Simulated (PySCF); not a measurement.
Runs of PySCF 2.14.0 on Si. Symmetry: Fd-3m, No. 227, cubic system. Conventional cell: a = 5.444 Å, b = 5.444 Å, c = 5.444 Å, α = 90.00°, β = 90.00°, γ = 90.00°. Si (site symmetry -43m) has 4 Si at 2.36 Å as nearest neighbours. 

```tsv
task	level	potentials or basis	k mesh	smearing	density cutoff	exponents discarded below (exp_to_discard)	potentials	conv_tol	exxdiv	mesh quality	gap on the mesh (eV)
atomic charges	PBE0	gth-tzvp/gth-pbe (potentials made for PBE)	2 × 2 × 2	fixed	50 Ha	0.02 1/bohr^2	Si gth-pbe	1e-07 Ha	ewald	coarse	2.49
atomic charges	PBEsol	pob-tzvp-rev2 (all-electron)	2 × 2 × 2	fixed	-	0.1 1/bohr^2	-	1e-07 Ha	-	coarse	0.77
atomic charges	r2SCAN0	gth-tzvp/gth-pbe (potentials made for PBE)	2 × 2 × 2	fixed	50 Ha	0.02 1/bohr^2	Si gth-pbe	1e-07 Ha	ewald	coarse	2.52
atomic charges	LDA	pob-tzvp-rev2 (all-electron)	2 × 2 × 2	fixed	-	0.1 1/bohr^2	-	1e-07 Ha	-	coarse	(b)
atomic charges	B3LYP	gth-tzvp/gth-pbe (potentials made for PBE)	2 × 2 × 2	fixed	50 Ha	0.02 1/bohr^2	Si gth-pbe	1e-07 Ha	ewald	coarse	2.38
atomic charges	B3LYP	pob-tzvp-rev2 (all-electron)	2 × 2 × 2	fixed	-	0.1 1/bohr^2	-	1e-07 Ha	ewald	coarse	2.58
excitation energies (Tamm-Dancoff)	HF	pob-tzvp-rev2 (all-electron)	2 × 2 × 2	fixed	-	0.1 1/bohr^2	-	1e-08 Ha	ewald	coarse	8.69
atomic charges	r2SCAN0	pob-tzvp-rev2 (all-electron)	2 × 2 × 2	fixed	-	0.1 1/bohr^2	-	1e-07 Ha	ewald	coarse	2.82
atomic charges	PBE	gth-tzvp/gth-pbe (potentials made for PBE)	2 × 2 × 2	fixed	50 Ha	0.02 1/bohr^2	Si gth-pbe	1e-07 Ha	-	coarse	0.67
density of states	PBE	DZVP-MOLOPT-SR/GTH-PBE (potentials made for PBE)	8 × 8 × 8	fermi-dirac 0.05 eV	50 Ha	0.02 1/bohr^2	Si GTH-PBE-q4	1e-07 Ha	-	not flagged	(a)
atomic charges	PBEsol	gth-tzvp/gth-pbe (potentials made for PBE)	2 × 2 × 2	fixed	50 Ha	0.02 1/bohr^2	Si gth-pbe	1e-07 Ha	-	coarse	0.49
```

Alike in all rows: no spin polarisation; cell as given.

**Question.** Estimate the missing entries.

**Answer.** (a) 0.69; (b) 0.76.

Caveats: some runs use coarse meshes; the basis of atomic orbitals isn't converged, which shifts pressures, moduli and gaps; on so small a mesh gaps with full-range exact exchange can be off by tenths of an eV to over 1 eV (some runs); the default atom-centred grid shifts energies of crystals by up to some 10 meV an atom and pressures by some 0.5 GPa (some runs); mesh and basis are far too small for converged many-body values: gaps can be off by tenths of an eV to over 1 eV, and much correlation energy is missing (some runs); the iterative solver can pass over a root and still report convergence (some runs).

A k mesh can miss the band edges.

Not every run made on this cell is shown here.

Cost: 11 timed runs behind this (inputs of 2 atoms) needed 9.6 s to 2.9 min of wall time each (median 27 s), on 2 to 4 threads of various AMD EPYC and Intel Xeon processors. The hosts were shared, so the times are rough.
